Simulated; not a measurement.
# Rb4NCl: from a guess to a relaxed structure, part 4 of 4

Aim: relax a trial structure of Rb4NCl and see where it ends.

DFT PBE, scalar-relativistic, plane waves, PAW. The steps go on from the part before.

**6. The same system, input altered**

input.yaml

```yaml
crystal:
  lattice:
    - [0.0, 5.8080884674, 5.8080884674]
    - [5.8080884674, 0.0, 5.8080884674]
    - [5.8080884674, 5.8080884674, 0.0]
  atoms:
    - { symbol: Rb, position: [0.8762814046, 0.3745728651, 0.3745728651] }
    - { symbol: Rb, position: [0.3745728651, 0.3745728651, 0.3745728651] }
    - { symbol: Rb, position: [0.3745728651, 0.3745728651, 0.8762814046] }
    - { symbol: Rb, position: [0.3745728651, 0.8762814046, 0.3745728651] }
    - { symbol: "N", position: [0.75, 0.75, 0.75], spin: 2.55 }
    - { symbol: Cl, position: [0.0, 0.0, 0.0] }
basis:
  ecutwfc: 420
kpoints:
  mp_grid: { grid: [6, 6, 6] }
hamiltonian:
  xc: pbe
  hubbard: { sites: [{ species: Rb, l: p, u_eff: 40.0 }] }
scf:
  occupations: { method: gaussian, width: 0.1 }
  max_iter: 50
output:
  forces: true
  eigenvalues: true
  stress: true
magnetization:
  spin_polarized: true
relax:
  adjacent_minimum: "off"
  f_tol: 0.01
  max_steps: 80
  cell: { stress_tol: 0.05 }
```

The run is started by

```bash
$ dft run input.yaml --threads 1 --pin off --max-ram 2048MiB --backend cpu --events-out ev --progress --plain --runs-dir out
```

Standard output:

```text
Warning: RAYON_NUM_THREADS=1 ignored (pool sized by the plan → 1); use --threads N
The last accepted step is kept in <dir> (removed where the run ends without a failure and the disk answers)
Rb: projections on atomic orbitals take those of the free atom [Ar 3d10] 4s2 4p6 5s1, of charge +0.00 (hamiltonian.pseudopotentials.projection_atoms); the dataset's partial waves leave at most 2.5e-6 of an orbital's norm unspanned inside its sphere
Rb: the file doesn't list 5p, so it is added from the neutral free atom; the dataset's partial waves leave at most 1.2e-5 of an orbital's norm unspanned inside its sphere
N: projections on atomic orbitals take those of the free atom [He] 2s2 2p3, of charge +0.00 (hamiltonian.pseudopotentials.projection_atoms); the dataset's partial waves leave at most 9.3e-9 of an orbital's norm unspanned inside its sphere
Cl: projections on atomic orbitals take those of the free atom [Ne] 3s2 3p5, of charge +0.00 (hamiltonian.pseudopotentials.projection_atoms); the dataset's partial waves leave at most 2.1e-7 of an orbital's norm unspanned inside its sphere
Engine: dft, x86_64-unknown-linux-gnu
Pseudopotentials: kind: paw
Pseudopotential: Rb, paw, valence charge 9, recommended cutoff 420 eV (normal), Rb.paw
Pseudopotential: N, paw, valence charge 5, recommended cutoff 420 eV (normal), N.paw
Pseudopotential: Cl, paw, valence charge 7, recommended cutoff 420 eV (normal), Cl.paw
Functional definition: PBE
  parameter kappa = 0.804
  parameter beta = 0.06672455060314922
  exchange = pbe_x(kappa = kappa, mu = beta*pi^2/3)
  correlation = pbe_c(beta = beta)
Crystal: 6 atoms, lattice volume = 391.859 Å³
Basis set: ecut = 420 eV, 7727 PW (Γ), exchange–correlation on 120×120×120 points (8 copies of the dense FFT grid, shifted against one another)
Bands: 32, of which v1, the nominal top of the filled ones, is band 24 counted from 1 (23 counted from 0)
Symmetry: 24 space group operations
Space group: F-43m (ITA 216), of the structure as read, at distance tolerance 7.3e-5 Å
Magnetic group: BNS 216.74 (UNI 1576), of the structure as read, at distance tolerance 7.3e-5 Å
k-points: 16 of 216 (time reversal used)
Non-local potential: Rb, projectors of the file, l = 0: 3, l = 1: 2, l = 2: 2
Non-local potential: N, projectors of the file, l = 0: 2, l = 1: 2, l = 2: 1
Non-local potential: Cl, projectors of the file, l = 0: 2, l = 1: 2, l = 2: 2
PAW form: soft (Blöchl's): semilocal exchange-correlation on the pseudo side does not see the compensation charge
PAW one-centre angular grid: Rb, 110 points (default); XC on 64 Gauss nodes
PAW one-centre angular grid: N, 110 points (default); XC on 64 Gauss nodes
PAW one-centre angular grid: Cl, 110 points (default); XC on 64 Gauss nodes
Starting moments: Σ|m| = 2.55 μB on 1 of 6 sites
Initial wavefunctions: pseudopotential atomic-orbital guess
Functional: x = pbe(κ = 0.804, μ = 0.2195149727645171), c = pbe(β = 0.06672455060314922)
SCF iter   1: F=—  HF=-14516.707897 eV  |F-HF|=—  |Δ(HF+E_count)|=         —  Δρ=1.61e-2 (↑1.61e-2 ↓1.60e-2)  dr2=1.15e1  dr2_m=9.70e-3  M=2.883 μB ∫|m|=2.924 μB  β_m=1.00  ethr=3.10e-3  ⟨swp⟩=15.0  Hψ=8675  notcnv=0
preconditioner: auto → Kerker (q_TF=auto, 1.923 Å⁻¹)  [metal: Δε(μ)=0.116 eV  Ē_g=2.208 eV  σ=0.100 eV  W_gap=0.47  n_scr=58 (ndim 8)  ℏωp=6.5 eV  f_vac=0.013  D(μ)=2.19/eV (n_scr^D=8)]
spin=Collinear: Kerker preconditioning applied to the charge; magnetization (m = ρ↑ − ρ↓) channel mixes plain (no charge-response kernel on spin).
SCF iter   2: F=—  HF=-14515.201475 eV  |F-HF|=—  |Δ(HF+E_count)|=    1.51e0  Δρ=1.06e-2 (↑7.34e-3 ↓1.06e-2)  dr2=5.34e0  dr2_m=2.66e-2  M=2.849 μB ∫|m|=3.012 μB  β_m=1.00  ethr=3.10e-3  ⟨swp⟩=3.4  Hψ=2062  notcnv=0  defer=59
SCF iter   3: F=—  HF=-14514.482348 eV  |F-HF|=—  |Δ(HF+E_count)|=   7.19e-1  Δρ=2.18e-2 (↑5.60e-3 ↓2.18e-2)  dr2=4.16e0  dr2_m=3.38e-1  M=1.614 μB ∫|m|=2.004 μB  β_m=0.30  ethr=3.10e-3  ⟨swp⟩=4.2  Hψ=2286  notcnv=0  defer=62
SCF iter   4: F=—  HF=-14514.379880 eV  |F-HF|=—  |Δ(HF+E_count)|=   1.02e-1  Δρ=5.55e-3 (↑3.26e-3 ↓5.55e-3)  dr2=1.73e0  dr2_m=1.72e-2  M=2.486 μB ∫|m|=2.847 μB  β_m=1.00  ethr=3.10e-3  ⟨swp⟩=3.1  Hψ=1785  notcnv=0  defer=52
SCF iter   5: F=—  HF=-14514.060805 eV  |F-HF|=—  |Δ(HF+E_count)|=   3.19e-1  Δρ=5.45e-3 (↑5.45e-3 ↓2.46e-3)  dr2=3.89e-1  dr2_m=2.21e-2  M=2.201 μB ∫|m|=2.713 μB  β_m=0.30  ethr=3.10e-3  ⟨swp⟩=3.9  Hψ=2085  notcnv=0  defer=47
SCF iter   6: F=—  HF=-14514.052657 eV  |F-HF|=—  |Δ(HF+E_count)|=   8.15e-3  Δρ=4.92e-3 (↑4.92e-3 ↓1.65e-3)  dr2=1.40e-1  dr2_m=2.68e-2  M=2.113 μB ∫|m|=2.633 μB  β_m=0.30  ethr=8.10e-4  ⟨swp⟩=2.2  Hψ=1455  notcnv=0  defer=45
SCF iter   7: F=—  HF=-14514.106202 eV  |F-HF|=—  |Δ(HF+E_count)|=   5.35e-2  Δρ=9.34e-3 (↑2.22e-3 ↓9.34e-3)  dr2=6.67e-1  dr2_m=1.14e-1  M=1.769 μB ∫|m|=2.195 μB  β_m=0.30  ethr=2.92e-4  ⟨swp⟩=2.9  Hψ=1505  notcnv=0  defer=45
SCF iter   8: F=—  HF=-14514.122953 eV  |F-HF|=—  |Δ(HF+E_count)|=   1.68e-2  Δρ=6.43e-3 (↑9.80e-4 ↓6.43e-3)  dr2=4.31e-1  dr2_m=4.07e-2  M=1.814 μB ∫|m|=2.211 μB  β_m=1.00  ethr=2.92e-4  ⟨swp⟩=1.5  Hψ=1244  notcnv=0  defer=45
SCF iter   9: F=—  HF=-14514.118564 eV  |F-HF|=—  |Δ(HF+E_count)|=   4.39e-3  Δρ=3.83e-3 (↑2.67e-3 ↓3.83e-3)  dr2=5.68e-1  dr2_m=1.42e-3  M=1.739 μB ∫|m|=2.076 μB  β_m=0.30  ethr=2.92e-4  ⟨swp⟩=2.0  Hψ=1265  notcnv=0  defer=45
SCF iter  10: F=—  HF=-14514.120704 eV  |F-HF|=—  |Δ(HF+E_count)|=   2.14e-3  Δρ=4.04e-3 (↑2.96e-3 ↓4.04e-3)  dr2=6.78e-1  dr2_m=1.22e-3  M=1.709 μB ∫|m|=2.035 μB  β_m=0.30  ethr=2.92e-4  ⟨swp⟩=1.1  Hψ=1134  notcnv=0  defer=50
[... 1 line left out ...]
spin-set hold released at iteration 10 (site moments contracting): the magnetisation degrees of freedom join the quasi-Newton model from the next iteration; the mixer history was flushed
[... 14 lines left out ...]
SCF 1 converged in 22 iterations: F = -14514.109399 eV  dr2 = 7.37e-11
relax step   1: F+E_penalty+E_count = -14514.10939903 eV  Δ(F+E_penalty+E_count) = +0.000e0 eV  max|allowed force component| = 4.060e-2 eV/Å  Δτ_max = 0.0000 Å  P = +4.767 GPa  Ω = 391.859 Å³  (22 SCF iters, dr2 threshold 1.00e-7 eV, accepted)
Crystal: 6 atoms, lattice volume = 452.009 Å³
Basis set: ecut = 420 eV, 8801 PW (Γ), exchange–correlation on 120×120×120 points (8 copies of the dense FFT grid, shifted against one another)
Initial density: handed on by an earlier stage of this run
Starting moments: Σ|m| = 2.55 μB on 1 of 6 sites; this step starts from the density that it was given
Initial wavefunctions: those handed on with the density
[... 2 lines left out ...]
preconditioner: auto → none  [metal: Δε(μ)=0.016 eV  Ē_g=3.459 eV  σ=0.100 eV  W_gap=0.09  n_scr=58 (ndim 8)  ℏωp=6.1 eV  f_vac=0.337  D(μ)=10.16/eV (n_scr^D=58)]
[... 12 lines left out ...]
SCF 2 converged in 12 iterations: F = -14515.708016 eV  dr2 = 1.79e-8
relax step   2: F+E_penalty+E_count = -14515.70801640 eV  Δ(F+E_penalty+E_count) = -1.599e0 eV  max|allowed force component| = 2.158e-2 eV/Å  Δτ_max = 0.0029 Å  P = +3.819 GPa  Ω = 452.009 Å³  energy of the carried Pulay correction = -7.738e-3 eV  (12 SCF iters, dr2 threshold 6.00e-7 eV, accepted)
Crystal: 6 atoms, lattice volume = 518.228 Å³
Basis set: ecut = 420 eV, 10081 PW (Γ), exchange–correlation on 120×120×120 points (8 copies of the dense FFT grid, shifted against one another)
[... 2 lines left out ...]
preconditioner: auto → none  [metal: Δε(μ)=0.010 eV  Ē_g=3.279 eV  σ=0.100 eV  W_gap=0.06  n_scr=58 (ndim 8)  ℏωp=5.7 eV  f_vac=0.370  D(μ)=11.44/eV (n_scr^D=64)]
[... 2 lines left out ...]
SCF iter   4: F=—  HF=-14517.127238 eV  |F-HF|=—  |Δ(HF+E_count)|=   1.52e-2  Δρ=5.64e-3 (↑5.45e-4 ↓5.64e-3)  dr2=5.79e-1  dr2_m=3.92e-2  M=1.896 μB ∫|m|=2.201 μB  β_m=0.48  ethr=4.36e-4  ⟨swp⟩=2.5  Hψ=1506  notcnv=0  defer=39  recentre
SCF iter   5: F=—  HF=-14517.099147 eV  |F-HF|=—  |Δ(HF+E_count)|=   2.81e-2  Δρ=1.12e-3 (↑2.27e-4 ↓1.12e-3)  dr2=2.90e-2  dr2_m=1.39e-3  M=2.103 μB ∫|m|=2.435 μB  β_m=0.50  ethr=4.36e-4  ⟨swp⟩=1.2  Hψ=1142  notcnv=0  defer=40
SCF iter   6: F=—  HF=-14517.098185 eV  |F-HF|=—  |Δ(HF+E_count)|=   9.62e-4  Δρ=5.80e-4 (↑1.79e-4 ↓5.80e-4)  dr2=5.90e-3  dr2_m=5.79e-4  M=2.138 μB ∫|m|=2.471 μB  β_m=0.62  ethr=6.05e-5  ⟨swp⟩=1.2  Hψ=1022  notcnv=0  defer=40
SCF iter   7: F=—  HF=-14517.098948 eV  |F-HF|=—  |Δ(HF+E_count)|=   7.63e-4  Δρ=1.12e-3 (↑1.23e-4 ↓1.12e-3)  dr2=2.00e-2  dr2_m=1.73e-3  M=2.111 μB ∫|m|=2.448 μB  β_m=0.70  ethr=1.23e-5  ⟨swp⟩=1.7  Hψ=1102  notcnv=0  defer=39  recentre
SCF iter   8: F=—  HF=-14517.098221 eV  |F-HF|=—  |Δ(HF+E_count)|=   7.27e-4  Δρ=4.61e-4 (↑2.64e-5 ↓4.61e-4)  dr2=3.54e-3  dr2_m=2.56e-4  M=2.145 μB ∫|m|=2.476 μB  β_m=0.85  ethr=1.23e-5  ⟨swp⟩=1.1  Hψ=1073  notcnv=0  defer=38
SCF iter   9: F=—  HF=-14517.098083 eV  |F-HF|=—  |Δ(HF+E_count)|=   1.38e-4  Δρ=1.88e-5 (↑1.88e-5 ↓1.27e-5)  dr2=6.36e-6  dr2_m=1.86e-7  M=2.170 μB ∫|m|=2.493 μB  β_m=0.92  ethr=7.38e-6  ⟨swp⟩=1.3  Hψ=999  notcnv=0  defer=38
SCF iter  10: F=—  HF=-14517.098017 eV  |F-HF|=—  |Δ(HF+E_count)|=   6.62e-5  Δρ=2.01e-5 (↑2.01e-5 ↓8.55e-6)  dr2=5.46e-6  dr2_m=3.51e-7  M=2.172 μB ∫|m|=2.493 μB  β_m=0.96  ethr=1.33e-8  ⟨swp⟩=3.9  Hψ=2409  notcnv=0  defer=38
SCF iter  11: F=—  HF=-14517.098018 eV  |F-HF|=—  |Δ(HF+E_count)|=   6.61e-7  Δρ=1.43e-5 (↑1.43e-5 ↓5.98e-6)  dr2=2.67e-6  dr2_m=1.55e-7  M=2.172 μB ∫|m|=2.492 μB  β_m=0.77  ethr=1.14e-8  ⟨swp⟩=3.0  Hψ=1560  notcnv=0  defer=38
iter 12 did not close the SCF: its close was put off for a magnetic moment that had not settled (scf_convergence_deferred on its scf_iter line)
SCF iter  12: F=-14517.098017 eV  HF=-14517.098017 eV  |F-HF|=1.20e-7  |Δ(HF+E_count)|=   2.12e-7  Δρ=5.88e-6 (↑5.88e-6 ↓2.64e-6)  dr2=2.17e-7  dr2_m=6.11e-8  M=2.171 μB ∫|m|=2.491 μB  β_m=0.85  ethr=1.25e-9  ⟨swp⟩=11.8  Hψ=5622  notcnv=0
```

Run time: 2.7 min. Hardware: 1 thread of Intel Xeon Platinum 8223CL at 3.00GHz (Skylake/Cascade Lake), shared host.

**7. Diagnosis**

The clock ran out. It gives no final result.

The suspect setting: hamiltonian.hubbard.sites is [{species: Rb, l: p, u_eff: 40.0}]. A U of this value distorts the shell's occupations and the levels near the Fermi energy.

The cure: delete hamiltonian.hubbard.sites.

**8. Results**

This closing draws on all 4 parts. Changes of volume or cell count from the first structure of part 1.

| quantity | value |
| --- | --- |
| symmetry at the end (tolerance 0.05 Å) | space group F-43m (No. 216) |
| conventional cell | a = 11.616 Å, b = 11.616 Å, c = 11.616 Å, α = 90.00°, β = 90.00°, γ = 90.00° |
| volume | 65.31 Å³/atom |
| energy over the elements (uncorrected; H, N, O, F and Cl as molecules) | +0.53 eV/atom |
| gap on the mesh | none (metal) |
| total moment | 2.20 μB/cell |

In words: The space group F-43m (No. 216) is kept, and the volume per atom grows by 105.1 % from the first guess. With a positive formation energy it can't be a ground state. No finished test with a distortion of lower symmetry is shown, so the end may be a saddle point. Other magnetic orders were not searched.
